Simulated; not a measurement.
**Ti6O: how settings move the results**

The task, for Ti6O: test the length of the Broyden history, then test the mixing preconditioner.

Computed with an electronic-structure code (DFT PBE, scalar-relativistic, plane waves, PAW, unless a step's input says otherwise).

2 further runs of the same task are left out: 1 for a broken database entry, 1 set aside as unsound or not needed. Runs told in other sessions of the task aren't counted.

### 1 The starting structure

The structure is trigonal, space group P-31m (No. 162). The conventional cell has a = 5.130 Å, b = 5.130 Å, c = 4.740 Å, α = 90.00°, β = 90.00°, γ = 120.00°. Ti (site symmetry m) is surrounded by 1 O at 2.08 Å. Around O (site symmetry -3m) lie 6 Ti at 2.08 Å.

Coordinates:

```
Ti O
1.0
     5.13000    0.00000    0.00000
    -2.56500    4.44271    0.00000
     0.00000    0.00000    4.74000
Ti O
6 1
Direct
  0.33300 0.00000 0.25000
  0.00000 0.33300 0.25000
  0.66700 0.66700 0.25000
  0.00000 0.66700 0.75000
  0.66700 0.00000 0.75000
  0.33300 0.33300 0.75000
  0.00000 0.00000 0.00000
```

The structure comes from the Crystallography Open Database; it is used as listed.

### 2 The base run, which the others are set against

Input file input.yaml:

```yaml
crystal:
  lattice:
    - [5.1299998608, 0.0, 0.0]
    - [-2.5649999304, 4.4427102009, 0.0]
    - [0.0, 0.0, 4.74]
  atoms:
    - { symbol: Ti, position: [0.333, 0.0, 0.25] }
    - { symbol: Ti, position: [0.0, 0.333, 0.25] }
    - { symbol: Ti, position: [0.667, 0.667, 0.25] }
    - { symbol: Ti, position: [0.0, 0.667, 0.75] }
    - { symbol: Ti, position: [0.667, 0.0, 0.75] }
    - { symbol: Ti, position: [0.333, 0.333, 0.75] }
    - { symbol: O, position: [0.0, 0.0, 0.0] }
basis:
  ecutwfc: 420
kpoints:
  mp_grid: { grid: [12, 12, 8] }
hamiltonian:
  xc: pbe
scf:
  occupations: { method: gaussian, width: 0.1 }
output:
  forces: true
  stress: true
  eigenvalues: true
  populations: true
  write_density: true
  write_potential: true
  elf: true
  volumetric_format: npy
```


### 3 Length of the Broyden history: 1

Changes to input.yaml since step 2:

```diff
@@ -21,2 +21,6 @@
   occupations: { method: gaussian, width: 0.1 }
+  mixing: { ndim: 1, algorithm: broyden }
+  max_iter: 120
+  lower_state_search: "off"
+  initial_density: { chi_scale: 0, normalization: atom }
 output:
@@ -25,6 +29 @@
   eigenvalues: true
-  populations: true
-  write_density: true
-  write_potential: true
-  elf: true
-  volumetric_format: npy
```

Run with:

```sh
$ dft run input.yaml --threads 2 --pin off --max-ram 5120MiB --backend cpu --events-out ev --progress --plain --runs-dir out
```

The log of the run, cut to the lines that bear on the results:

```text
Warning: RAYON_NUM_THREADS=2 ignored (pool sized by the plan → 2); use --threads N
[...]
Pseudopotentials: kind: paw
Pseudopotential: Ti, paw, valence charge 12, recommended cutoff 420 eV (normal), Ti.paw
Pseudopotential: O, paw, valence charge 6, recommended cutoff 420 eV (normal), O.paw
Functional definition: PBE
[...]
Crystal: 7 atoms, lattice volume = 108.030 Å³
Basis set: ecut = 420 eV, 2097 PW (Γ), exchange–correlation on 72×72×64 points (8 copies of the dense FFT grid, shifted against one another)
Bands: 47, of which v1, the nominal top of the filled ones, is band 39 counted from 1 (38 counted from 0)
Symmetry: 12 space group operations
Space group: P-31m (ITA 162), of the structure as read, at distance tolerance 4.8e-5 Å
k-points: 131 of 1152
[...]
SCF iter   1: F=—  HF=-15570.781021 eV  |F-HF|=—  |Δ(HF+E_count)|=         —  Δρ=8.33e-2  dr2=8.08e0  ethr=3.10e-3  ⟨swp⟩=6.3  Hψ=24368  notcnv=0
[...]
SCF iter  12: F=-15568.563354 eV  HF=-15568.563354 eV  |F-HF|=5.18e-8  |Δ(HF+E_count)|=   8.78e-8  Δρ=1.06e-5  dr2=7.23e-8  ethr=1.28e-10  ⟨swp⟩=9.5  Hψ=23421  notcnv=0
[...]
SCF converged after 12 iterations
Stability not checked: this state was not tested for a lower state beside it, because the mixer in use, unlike msr1, does not test its closes by its own steps (another_mixer; see scf.mixing.algorithm and scf.lower_state_search)
Free energy (F): -15568.563354 eV
[...]
E sigma→0 (E₀):  -15568.551216 eV
Entropy (-TS):   -0.024276 eV (-3.468 meV/atom)
Fermi energy:    13.552403 eV
[...]
--- Forces (eV/Å), atoms counted from 1 ---
  atom   1  Ti    -0.05813609    -0.00000000     0.48281644
  atom   2  Ti     0.02906805    -0.05034733     0.48281644
  atom   3  Ti     0.02906805     0.05034733     0.48281644
  atom   4  Ti    -0.02906805     0.05034733    -0.48281644
  atom   5  Ti     0.05813609     0.00000000    -0.48281644
  atom   6  Ti    -0.02906805    -0.05034733    -0.48281644
  atom   7  O      0.00000000    -0.00000000     0.00000000
[...]
--- Stress (GPa, compression-positive) ---
       -0.142723      -0.000000      -0.000000
       -0.000000      -0.142723      -0.000000
       -0.000000      -0.000000      -0.388330
  P = ⅓ Tr σ = -0.2246 GPa (-2.246 kbar)
--- Band table (eV; the first three rows and the last of 131) ---
[...]
```

Run time: 54 s. Hardware: 2 threads of Intel Xeon at 2.50GHz (Skylake/Cascade Lake), shared host; peak memory 0.72 GiB.

Read-out: -2224.0787 eV/atom at zero smearing, pressure -0.22 GPa, largest force 0.486 eV/Å and no gap on the mesh.

### 4 Length of the Broyden history set to 3

Changes to input.yaml since step 3:

```diff
@@ -21,3 +21,3 @@
   occupations: { method: gaussian, width: 0.1 }
-  mixing: { ndim: 1, algorithm: broyden }
+  mixing: { ndim: 3, algorithm: broyden }
   max_iter: 120
```

Run with:

```sh
$ dft run input.yaml --threads 2 --pin off --max-ram 5120MiB --backend cpu --events-out ev --progress --plain --runs-dir out
```

The log of the run, cut to the lines that bear on the results:

```text
Warning: RAYON_NUM_THREADS=2 ignored (pool sized by the plan → 2); use --threads N
[...]
[... 4 set-up lines as earlier in the session ...]
[...]
Crystal: 7 atoms, lattice volume = 108.030 Å³
Basis set: ecut = 420 eV, 2097 PW (Γ), exchange–correlation on 72×72×64 points (8 copies of the dense FFT grid, shifted against one another)
Bands: 47, of which v1, the nominal top of the filled ones, is band 39 counted from 1 (38 counted from 0)
[... 2 set-up lines as earlier in the session ...]
k-points: 131 of 1152
[...]
SCF iter   1: F=—  HF=-15570.781021 eV  |F-HF|=—  |Δ(HF+E_count)|=         —  Δρ=8.33e-2  dr2=8.08e0  ethr=3.10e-3  ⟨swp⟩=6.3  Hψ=24368  notcnv=0
[...]
Free energy (F): -15568.563354 eV
[...]
E sigma→0 (E₀):  -15568.551216 eV
Entropy (-TS):   -0.024277 eV (-3.468 meV/atom)
Fermi energy:    13.552370 eV
[...]
--- Forces (eV/Å), atoms counted from 1 ---
  atom   1  Ti    -0.05809571    -0.00000000     0.48282730
  atom   2  Ti     0.02904786    -0.05031236     0.48282730
  atom   3  Ti     0.02904786     0.05031236     0.48282730
  atom   4  Ti    -0.02904786     0.05031236    -0.48282730
  atom   5  Ti     0.05809571     0.00000000    -0.48282730
  atom   6  Ti    -0.02904786    -0.05031236    -0.48282730
  atom   7  O      0.00000000     0.00000000     0.00000000
[...]
--- Stress (GPa, compression-positive) ---
       -0.142510      -0.000000      -0.000000
       -0.000000      -0.142510      -0.000000
       -0.000000      -0.000000      -0.388416
  P = ⅓ Tr σ = -0.2245 GPa (-2.245 kbar)
--- Band table (eV; the first three rows and the last of 131) ---
[...]
```

Run time: 58 s. Hardware: 2 threads of Intel Xeon at 2.50GHz (Skylake/Cascade Lake), shared host; peak memory 0.72 GiB.

Read-out: -2224.0787 eV/atom at zero smearing, pressure -0.22 GPa, largest force 0.486 eV/Å and no gap on the mesh.

### 5 Length of the Broyden history: 8

Changes to input.yaml since step 4:

```diff
@@ -21,3 +21,3 @@
   occupations: { method: gaussian, width: 0.1 }
-  mixing: { ndim: 3, algorithm: broyden }
+  mixing: { ndim: 8, algorithm: broyden }
   max_iter: 120
```

Run with:

```sh
$ dft run input.yaml --threads 2 --pin off --max-ram 5120MiB --backend cpu --events-out ev --progress --plain --runs-dir out
```

The log of the run, cut to the lines that bear on the results:

```text
Warning: RAYON_NUM_THREADS=2 ignored (pool sized by the plan → 2); use --threads N
[...]
[... 4 set-up lines as earlier in the session ...]
[...]
Crystal: 7 atoms, lattice volume = 108.030 Å³
Basis set: ecut = 420 eV, 2097 PW (Γ), exchange–correlation on 72×72×64 points (8 copies of the dense FFT grid, shifted against one another)
Bands: 47, of which v1, the nominal top of the filled ones, is band 39 counted from 1 (38 counted from 0)
[... 2 set-up lines as earlier in the session ...]
k-points: 131 of 1152
[...]
SCF iter   1: F=—  HF=-15570.781021 eV  |F-HF|=—  |Δ(HF+E_count)|=         —  Δρ=8.33e-2  dr2=8.08e0  ethr=3.10e-3  ⟨swp⟩=6.3  Hψ=24368  notcnv=0
[...]
Free energy (F): -15568.563354 eV
[...]
E sigma→0 (E₀):  -15568.551216 eV
Entropy (-TS):   -0.024276 eV (-3.468 meV/atom)
Fermi energy:    13.552370 eV
[...]
--- Forces (eV/Å), atoms counted from 1 ---
  atom   1  Ti    -0.05817174    -0.00000000     0.48283818
  atom   2  Ti     0.02908587    -0.05037820     0.48283818
  atom   3  Ti     0.02908587     0.05037820     0.48283818
  atom   4  Ti    -0.02908587     0.05037820    -0.48283818
  atom   5  Ti     0.05817174     0.00000000    -0.48283818
  atom   6  Ti    -0.02908587    -0.05037820    -0.48283818
  atom   7  O      0.00000000     0.00000000     0.00000000
[...]
--- Stress (GPa, compression-positive) ---
       -0.143015      -0.000000      -0.000000
       -0.000000      -0.143015      -0.000000
       -0.000000      -0.000000      -0.388649
  P = ⅓ Tr σ = -0.2249 GPa (-2.249 kbar)
--- Band table (eV; the first three rows and the last of 131) ---
[...]
```

Wall time 60 s (2 threads of Intel Xeon at 2.50GHz (Skylake/Cascade Lake), shared host); peak memory 0.73 GiB.

Result: -2224.0787 eV/atom at zero smearing, pressure -0.22 GPa, largest force 0.486 eV/Å and no gap on the mesh.

### 6 Length of the Broyden history set to 16

Changes to input.yaml since step 5:

```diff
@@ -21,3 +21,3 @@
   occupations: { method: gaussian, width: 0.1 }
-  mixing: { ndim: 8, algorithm: broyden }
+  mixing: { ndim: 16, algorithm: broyden }
   max_iter: 120
```

Run with:

```sh
$ dft run input.yaml --threads 2 --pin off --max-ram 5120MiB --backend cpu --events-out ev --progress --plain --runs-dir out
```

The log of the run, cut to the lines that bear on the results:

```text
Warning: RAYON_NUM_THREADS=2 ignored (pool sized by the plan → 2); use --threads N
[...]
[... 4 set-up lines as earlier in the session ...]
[...]
Crystal: 7 atoms, lattice volume = 108.030 Å³
Basis set: ecut = 420 eV, 2097 PW (Γ), exchange–correlation on 72×72×64 points (8 copies of the dense FFT grid, shifted against one another)
Bands: 47, of which v1, the nominal top of the filled ones, is band 39 counted from 1 (38 counted from 0)
[... 2 set-up lines as earlier in the session ...]
k-points: 131 of 1152
[...]
SCF iter   1: F=—  HF=-15570.781021 eV  |F-HF|=—  |Δ(HF+E_count)|=         —  Δρ=8.33e-2  dr2=8.08e0  ethr=3.10e-3  ⟨swp⟩=6.3  Hψ=24368  notcnv=0
[...]
Free energy (F): -15568.563354 eV
[...]
E sigma→0 (E₀):  -15568.551216 eV
Entropy (-TS):   -0.024276 eV (-3.468 meV/atom)
Fermi energy:    13.552370 eV
[...]
--- Forces (eV/Å), atoms counted from 1 ---
  atom   1  Ti    -0.05817174    -0.00000000     0.48283818
  atom   2  Ti     0.02908587    -0.05037820     0.48283818
  atom   3  Ti     0.02908587     0.05037820     0.48283818
  atom   4  Ti    -0.02908587     0.05037820    -0.48283818
  atom   5  Ti     0.05817174     0.00000000    -0.48283818
  atom   6  Ti    -0.02908587    -0.05037820    -0.48283818
  atom   7  O      0.00000000     0.00000000     0.00000000
[...]
--- Stress (GPa, compression-positive) ---
       -0.143015      -0.000000      -0.000000
       -0.000000      -0.143015      -0.000000
       -0.000000      -0.000000      -0.388649
  P = ⅓ Tr σ = -0.2249 GPa (-2.249 kbar)
--- Band table (eV; the first three rows and the last of 131) ---
[...]
```

Run time: 65 s. Hardware: 2 threads of Intel Xeon at 2.50GHz (Skylake/Cascade Lake), shared host; peak memory 0.72 GiB.

Result: -2224.0787 eV/atom at zero smearing, pressure -0.22 GPa, largest force 0.486 eV/Å and no gap on the mesh.

### 7 What the length of the Broyden history changes

Each run starts from the atoms' densities, without the program's better default start. The mixer is switched to Broyden's for this series.

| length of the Broyden history | converged | SCF cycles | energy above the lowest (meV/atom) | CPU time |
| --- | --- | --- | --- | --- |
| 1 | yes | 12 | 0.00 | 1.8 min |
| 3 | yes | 10 | 0.00 | 1.9 min |
| 8 | yes | 10 | 0.00 | 1.9 min |
| 16 | yes | 10 | 0.00 | 2.1 min |

The times were taken beside other jobs on the same host; read them as orders of magnitude.

Residual dr2 (eV) at cycles 1, 3, 5 and 9:

| length of the Broyden history | 1 | 3 | 5 | 9 |
| --- | --- | --- | --- | --- |
| 1 | 8.1e+00 | 1.3e-01 | 1.7e-03 | 4.7e-06 |
| 3 | 8.1e+00 | 1.3e-01 | 4.7e-04 | 9.9e-08 |
| 8 | 8.1e+00 | 1.3e-01 | 4.7e-04 | 9.1e-08 |
| 16 | 8.1e+00 | 1.3e-01 | 4.7e-04 | 9.1e-08 |

(Part 1 of 2 ends here.)
